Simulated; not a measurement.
# GaBN+ (singlet): from Hartree-Fock to the top rungs, cc-pVDZ

Aim: climb from Hartree-Fock through coupled cluster for GaBN+ (singlet) at one geometry and basis, and see what each rung misses.

Method: cc-pVDZ, core rule «outside noble gas», up to 16 orbitals frozen; program: unnamed code, Gaussian basis.

To be run: UHF; CCSD(T) on RHF; CCSD(T) on UHF; BCCD(T) on RHF; CISD; CCSDT(Q) on UHF.

38 further runs of the same task are left out: 7 for a known fault of the program, 12 that didn't finish, 19 set aside as unsound or not needed. Runs told in other sessions of the task aren't counted.

### 1 What is computed

The geometry is a PBE0/def2-TZVP stationary point (not a proven minimum) of the parent state, kept for this charge and spin. No spin-orbit coupling is included. The filled d shell of Ga may be among the frozen orbitals whatever the setting's name suggests.

3 atoms, charge 1, spin multiplicity 1.

Atoms are counted from 1 here; the program's logs count them from 0.

Bond lengths: B1–Ga2 1.914 Å, Ga2–N3 1.805 Å. Angles: B1–Ga2–N3 180.0°.

In the tables R marks a restricted determinant and U an unrestricted one; energies count from the table's Hartree-Fock row.

### 2 UHF

File in.yaml:

```yaml
crystal:
  periodic: [false, false, false]
  atoms:
    - {symbol: B, position_ang: [0.000000, 0.000000, 1.877417]}
    - {symbol: Ga, position_ang: [0.000000, 0.000000, -0.036400]}
    - {symbol: N, position_ang: [0.000000, 0.000000, -1.841017]}
basis:
  gaussian: {orbitals: cc-pVDZ}
total_charge: 1
magnetization: {spin_polarized: true, initial_magnetization: 0}
hamiltonian: {xc: hf}
output: {orbitals: {seedname: orbitals}}
```

Command:

```console
$ dft run in.yaml --threads 1 --pin off --events-out ev --progress --plain --max-ram 2393MiB
```

Output:

```text
Functional definition: HF
  name "HF"
  cite "Fock, Z. Phys. 61, 126 (1930) doi:10.1007/BF01340294"
  parent pbe
  exchange = exact_x
  correlation = 0
593 factors; integrals over basis functions are off by at most 9.5e-4 eV
mean field evaluation 1: about -54434.2687 eV, gradient 6.6e1 eV
mean field evaluation 2: about -54434.3170 eV, gradient 6.6e1 eV
mean field evaluation 4: about -54462.8589 eV, gradient 2.0e1 eV
mean field evaluation 8: about -54465.7725 eV, gradient 3.5e0 eV
mean field evaluation 16: about -54467.3863 eV, gradient 4.3e-2 eV
mean field evaluation 32: about -54471.7226 eV, gradient 1.6e-2 eV
mean field evaluation 64: about -54471.7168 eV, gradient 4.0e-1 eV
mean field evaluation 96: about -54472.3727 eV, gradient 2.1e-1 eV
mean field evaluation 128: about -54465.3546 eV, gradient 1.9e1 eV
mean field evaluation 160: about -54470.8590 eV, gradient 1.8e0 eV
mean field evaluation 192: about -54473.7630 eV, gradient 1.7e0 eV
mean field evaluation 224: about -54467.3065 eV, gradient 1.7e1 eV
mean field evaluation 256: about -54472.3114 eV, gradient 2.1e-1 eV
mean field evaluation 288: about -54470.0410 eV, gradient 5.9e-1 eV
mean field evaluation 320: about -54465.0367 eV, gradient 3.7e-1 eV
mean field evaluation 352: about -54472.4751 eV, gradient 2.7e-2 eV
mean field evaluation 384: about -54465.9452 eV, gradient 9.0e0 eV
mean field -54473.91484876 eV, -2001.8794469461 hartree, gradient 5.9e-6 eV, S^2 1.997229; 8 other end points of the search recorded, 0 dependent functions left out
reference -54473.91484876 eV, -2001.8794469461 hartree; 21, 21 occupied and 34, 34 virtual orbitals, 593 factors
Total energy: -54473.91484876 eV, -2001.8794469461 hartree
```

Run time: 7.5 s. Hardware: 1 thread of Arm Neoverse V1, shared host.

From the report: ⟨S²⟩ of the determinant 1.997 (pure singlet: 0.00). The determinant of HF (⟨S²⟩ 2.00) is far from a pure spin state, so its energy mixes those of several spin states; that is harmless only where they are near-degenerate.

The unrestricted solution breaks the spin symmetry, so the restricted determinant is unstable here.

### 3 CCSD(T) on RHF

Changes to in.yaml since step 2:

```diff
@@ -9,4 +9,3 @@
 total_charge: 1
-magnetization: {spin_polarized: true, initial_magnetization: 0}
-hamiltonian: {xc: hf}
-output: {orbitals: {seedname: orbitals}}
+magnetization: {spin_polarized: false}
+correlation: {method: ccsd_t, electrons: outside_noble_gas}
```

Launched as before.

Output, cut to the lines that bear on the results:

```text
Functional definition: HF
  name "HF"
  cite "Fock, Z. Phys. 61, 126 (1930) doi:10.1007/BF01340294"
  parent pbe
[...]
593 factors; integrals over basis functions are off by at most 9.5e-4 eV
[...]
mean field -54470.04981066 eV, -2001.7374094158 hartree, gradient 1.5e-6 eV, S^2 0.000000; 17 other end points of the search recorded, 0 dependent functions left out; unrestricted orbitals would lower it
determinant -54470.04981066 eV, -2001.7374094158 hartree, with singles and doubles -54476.96931041 eV, -2001.9916963414 hartree
determinant -54467.88445513 eV, -2001.6578340681 hartree, with singles and doubles -54475.55410539 eV, -2001.9396885164 hartree
determinant -54467.38636222 eV, -2001.6395294912 hartree, with singles and doubles -54476.16765402 eV, -2001.9622360125 hartree
determinant -54467.38009365 eV, -2001.6392991253 hartree, with singles and doubles -54474.01808602 eV, -2001.8832408456 hartree
[...]
unrestricted determinant -54473.91484875 eV, -2001.8794469460 hartree, S^2 1.9972
16 core orbitals not correlated: weight in the atoms' cores, before any rotation towards them, 0.975 or more for the frozen orbitals, at most 0.022 for the correlated occupied ones
reference -54470.04981066 eV, -2001.7374094158 hartree; 5, 5 occupied and 34, 34 virtual orbitals, 593 factors
second order -5.35561718 eV of doubles, -0.00000000 eV of singles
cycle   1  -6.92535270 eV  change   -5.9e-3 eV  update   8.8e-3
[...]
cycle  19  -6.95761791 eV  change    6.2e-6 eV  update   9.4e-6
perturbative correction -0.29227653 eV, -0.0107409644 hartree
WARN: in the space of 8 natural orbitals, full CI finds another state of this spin 1.020 eV below this run's state, or below the method's energy where it doesn't find this run's state
WARN: the results are in doubt because among natural orbitals full CI differs from the method by -0.117 eV
Total energy: -54477.29970510 eV, -2002.0038381223 hartree
In doubt: among natural orbitals full CI differs from the method by -0.117 eV
```

Run time: 23 s. Hardware: 1 thread of Arm Neoverse V1, shared host.

From the report: correlation -7.2499 eV; T1 0.027; largest double amplitude 0.11. Mind the lines of doubt at the end of the log.

### 4 CCSD(T) on UHF

Changes to in.yaml since step 3:

```diff
@@ -9,3 +9,3 @@
 total_charge: 1
-magnetization: {spin_polarized: false}
+magnetization: {spin_polarized: true, initial_magnetization: 0}
 correlation: {method: ccsd_t, electrons: outside_noble_gas}
```

Same command.

Output, cut to the lines that bear on the results:

```text
Functional definition: HF
  name "HF"
  cite "Fock, Z. Phys. 61, 126 (1930) doi:10.1007/BF01340294"
  parent pbe
[...]
593 factors; integrals over basis functions are off by at most 9.5e-4 eV
[...]
mean field -54473.91484876 eV, -2001.8794469461 hartree, gradient 5.9e-6 eV, S^2 1.997229; 30 other end points of the search recorded, 0 dependent functions left out
determinant -54473.91484876 eV, -2001.8794469461 hartree, with singles and doubles -54479.16595938 eV, -2002.0724217023 hartree
determinant -54472.69536361 eV, -2001.8346316935 hartree, with singles and doubles -54478.31966607 eV, -2002.0413209967 hartree
determinant -54472.47515714 eV, -2001.8265392553 hartree, with singles and doubles -54478.00095833 eV, -2002.0296087034 hartree
determinant -54472.45782982 eV, -2001.8259024878 hartree, with singles and doubles -54478.25021638 eV, -2002.0387687676 hartree
[...]
determinant -54470.54200459 eV, -2001.7554972093 hartree, with singles and doubles -54476.33350470 eV, -2001.9683309126 hartree
determinant -54470.04981033 eV, -2001.7374094039 hartree, with singles and doubles -54476.96957169 eV, -2001.9917059435 hartree
determinant -54467.38636222 eV, -2001.6395294912 hartree, with singles and doubles -54476.19128974 eV, -2001.9631046094 hartree
16 core orbitals not correlated: weight in the atoms' cores, before any rotation towards them, 0.930 or more for the frozen orbitals, at most 0.067 for the correlated occupied ones
reference -54473.91484876 eV, -2001.8794469461 hartree; 5, 5 occupied and 34, 34 virtual orbitals, 593 factors
second order -4.24870190 eV of doubles, -0.00000000 eV of singles
cycle   1  -5.25282978 eV  change   -1.7e-3 eV  update   4.9e-3
[...]
cycle  18  -5.26336025 eV  change    7.1e-6 eV  update   2.7e-6
perturbative correction -0.17260198 eV, -0.0063430058 hartree
Total energy: -54479.35081099 eV, -2002.0792148736 hartree
```

Wall time 60 s (1 thread of Arm Neoverse V1, shared host).

From the report: ⟨S²⟩ of the determinant 1.997 (pure singlet: 0.00); correlation -5.4360 eV; T1 0.037; largest double amplitude 0.06. The determinant of CCSD(T) (⟨S²⟩ 2.00) is far from a pure spin state, so its energy mixes those of several spin states; high orders of coupled cluster remove much of that, low ones don't.

### 5 BCCD(T) on RHF

Changes to in.yaml since step 4:

```diff
@@ -9,3 +9,3 @@
 total_charge: 1
-magnetization: {spin_polarized: true, initial_magnetization: 0}
-correlation: {method: ccsd_t, electrons: outside_noble_gas}
+magnetization: {spin_polarized: false}
+correlation: {method: bccd_t, electrons: outside_noble_gas}
```

Launched as before.

Output, cut to the lines that bear on the results:

```text
Functional definition: HF
  name "HF"
  cite "Fock, Z. Phys. 61, 126 (1930) doi:10.1007/BF01340294"
  parent pbe
[...]
593 factors; integrals over basis functions are off by at most 9.5e-4 eV
[...]
mean field -54470.04981066 eV, -2001.7374094158 hartree, gradient 1.5e-6 eV, S^2 0.000000; 17 other end points of the search recorded, 0 dependent functions left out; unrestricted orbitals would lower it
determinant -54470.04981066 eV, -2001.7374094158 hartree, with singles and doubles -54476.96931041 eV, -2001.9916963414 hartree
determinant -54467.88445513 eV, -2001.6578340681 hartree, with singles and doubles -54475.55410539 eV, -2001.9396885164 hartree
determinant -54467.38636222 eV, -2001.6395294912 hartree, with singles and doubles -54476.16765402 eV, -2001.9622360125 hartree
determinant -54467.38009365 eV, -2001.6392991253 hartree, with singles and doubles -54474.01808602 eV, -2001.8832408456 hartree
[...]
unrestricted determinant -54473.91484875 eV, -2001.8794469460 hartree, S^2 1.9972
16 core orbitals not correlated: weight in the atoms' cores, before any rotation towards them, 0.975 or more for the frozen orbitals, at most 0.022 for the correlated occupied ones
reference -54470.04981066 eV, -2001.7374094158 hartree; 5, 5 occupied and 34, 34 virtual orbitals, 593 factors
second order -5.35561718 eV of doubles, -0.00000000 eV of singles
cycle   1  -6.90652621 eV  change    1.3e-2 eV  update   1.7e-2
[...]
cycle  25  -6.93923364 eV  change   -4.1e-6 eV  update   2.0e-6
perturbative correction -0.31116461 eV, -0.0114350884 hartree
WARN: in the space of 8 natural orbitals, full CI finds another state of this spin 1.030 eV below this run's state, or below the method's energy where it doesn't find this run's state
WARN: the results are in doubt because among natural orbitals full CI differs from the method by -0.094 eV
Total energy: -54477.30020890 eV, -2002.0038566367 hartree
In doubt: among natural orbitals full CI differs from the method by -0.094 eV
```

It took 23 s on 1 thread of Arm Neoverse V1, shared host.

From the report: correlation -7.2504 eV; largest double amplitude 0.11. Mind the lines of doubt at the end of the log.

### 6 CISD

Changes to in.yaml since step 5:

```diff
@@ -9,3 +9,2 @@
 total_charge: 1
-magnetization: {spin_polarized: false}
-correlation: {method: bccd_t, electrons: outside_noble_gas}
+correlation: {active_space: {ras: {orbitals: [5, 0, 34], electrons: 10, max_holes: 2, max_particles: 2}, fixed_orbitals: true}}
```

Same command.

Output, cut to the lines that bear on the results:

```text
Functional definition: HF
  name "HF"
  cite "Fock, Z. Phys. 61, 126 (1930) doi:10.1007/BF01340294"
  parent pbe
[...]
593 factors; integrals over basis functions are off by at most 9.5e-4 eV
[...]
mean field -54470.04981066 eV, -2001.7374094158 hartree, gradient 1.5e-6 eV, S^2 0.000000; 17 other end points of the search recorded, 0 dependent functions left out
reference -54470.04981066 eV, -2001.7374094158 hartree; 21, 21 occupied and 34, 34 virtual orbitals, 593 factors
state -54476.13313226 eV, -2001.9609673614 hartree
Total energy: -54476.13313226 eV, -2001.9609673614 hartree
```

Run time: 6.5 s. Hardware: 1 thread of Arm Neoverse V1, shared host.

From the report: 11,311 determinants.

### 7 CCSDT(Q) on UHF

Changes to in.yaml since step 6:

```diff
@@ -9,2 +9,3 @@
 total_charge: 1
-correlation: {active_space: {ras: {orbitals: [5, 0, 34], electrons: 10, max_holes: 2, max_particles: 2}, fixed_orbitals: true}}
+magnetization: {spin_polarized: true, initial_magnetization: 0}
+correlation: {method: ccsdt_q, electrons: outside_noble_gas}
```

Same command.

Output, cut to the lines that bear on the results:

```text
Functional definition: HF
  name "HF"
  cite "Fock, Z. Phys. 61, 126 (1930) doi:10.1007/BF01340294"
  parent pbe
[...]
1039 factors; integrals over basis functions are off by at most 2.3e-7 eV
[...]
mean field -54473.91506394 eV, -2001.8794548541 hartree, gradient 7.1e-6 eV, S^2 1.997230; 32 other end points of the search recorded, 0 dependent functions left out
determinant -54473.91506394 eV, -2001.8794548541 hartree, with singles and doubles -54479.16617939 eV, -2002.0724297874 hartree
determinant -54472.69556732 eV, -2001.8346391797 hartree, with singles and doubles -54478.31987931 eV, -2002.0413288332 hartree
determinant -54472.47537135 eV, -2001.8265471270 hartree, with singles and doubles -54478.00117359 eV, -2002.0296166139 hartree
determinant -54472.45804491 eV, -2001.8259103921 hartree, with singles and doubles -54478.25042959 eV, -2002.0387766031 hartree
[...]
determinant -54470.54224728 eV, -2001.7555061280 hartree, with singles and doubles -54476.33375468 eV, -2001.9683400992 hartree
determinant -54470.04999675 eV, -2001.7374162545 hartree, with singles and doubles -54476.96976874 eV, -2001.9917131847 hartree
determinant -54467.38655044 eV, -2001.6395364082 hartree, with singles and doubles -54476.19145339 eV, -2001.9631106232 hartree
16 core orbitals not correlated: weight in the atoms' cores, before any rotation towards them, 0.930 or more for the frozen orbitals, at most 0.067 for the correlated occupied ones
reference -54473.91506394 eV, -2001.8794548541 hartree; 5, 5 occupied and 34, 34 virtual orbitals, 1039 factors
second order -4.24870834 eV of doubles, -0.00000000 eV of singles
cycle   1  -4.88366859 eV  change   -6.3e-1 eV  update   8.4e-2
[...]
cycle  12  -5.52840475 eV  change   -4.6e-7 eV  update   5.3e-7
perturbative correction -0.02907487 eV, -0.0010684819 hartree
Total energy: -54479.47254357 eV, -2002.0836884634 hartree
```

Run time: 2.9 min. Hardware: 1 thread of Arm Neoverse V1, shared host; peak memory 0.46 GiB.

From the report: ⟨S²⟩ of the determinant 1.997 (pure singlet: 0.00); correlation -5.5575 eV; T1 0.056; largest double amplitude 0.12. The determinant of CCSDT(Q) (⟨S²⟩ 2.00) is far from a pure spin state, so its energy mixes those of several spin states; high orders of coupled cluster remove much of that, low ones don't.

### 8 The ladder

No level here is safe as a reference; UCCSDT(Q) serves as a yardstick only. Rows without a time are mean-field rows or come out of runs for another level: lower rungs of the coupled-cluster runs, or the Hartree-Fock search.

Differences are taken before rounding.

| method | energy from the lowest RHF (kJ/mol) | from UCCSDT(Q) (kJ/mol) | time |
| --- | --- | --- | --- |
| RHF | 0.0 | +909.2 |  |
| UHF | -372.9 | +536.2 |  |
| RMP2 | -516.7 | +392.4 |  |
| UMP2 | -782.9 | +126.3 |  |
| RCCSD | -671.3 | +237.8 |  |
| UCCSD | -880.8 | +28.4 |  |
| RCCSD(T) | -699.5 | +209.6 | 23 s |
| UCCSD(T) | -897.4 | +11.7 | 60 s |
| BCCD(T) | -699.6 | +209.6 | 23 s |
| UCCSDT | -906.4 | +2.8 |  |
| UCCSDT(Q) | -909.2 | 0 | 2.9 min |

Not comparable, so not listed: CISD (they don't share determinant, frozen orbitals or solution with the rows shown, or repeat one).

The program flags RCCSD(T), BCCD(T) as in doubt (see the logs), so read those rows with care; the flags are large difference, lower state.

### 9 Summary of results

| quantity | value |
| --- | --- |
| UCCSDT(Q) from the RHF energy | -9.4227 eV |
| RMP2 from UCCSDT(Q) | +392.4 kJ/mol |
| UMP2 from UCCSDT(Q) | +126.3 kJ/mol |
| RCCSD from UCCSDT(Q) | +237.8 kJ/mol |
| RCCSD(T) from UCCSDT(Q) | +209.6 kJ/mol |
| UCCSD(T) from UCCSDT(Q) | +11.7 kJ/mol |
| T1 diagnostic | 0.027 |

In words: CCSD(T) misses by +209.6 kJ/mol on the restricted determinant and by +11.7 kJ/mol on the unrestricted one; the two need not hold the same state or core. Warnings: restricted reference is unstable; spin contamination; large T1 diagnostic.

The restricted and unrestricted ladders end 2.05 eV apart at CCSD(T), which points to two states or an unsound top rung; rows of one don't measure the error of the other.
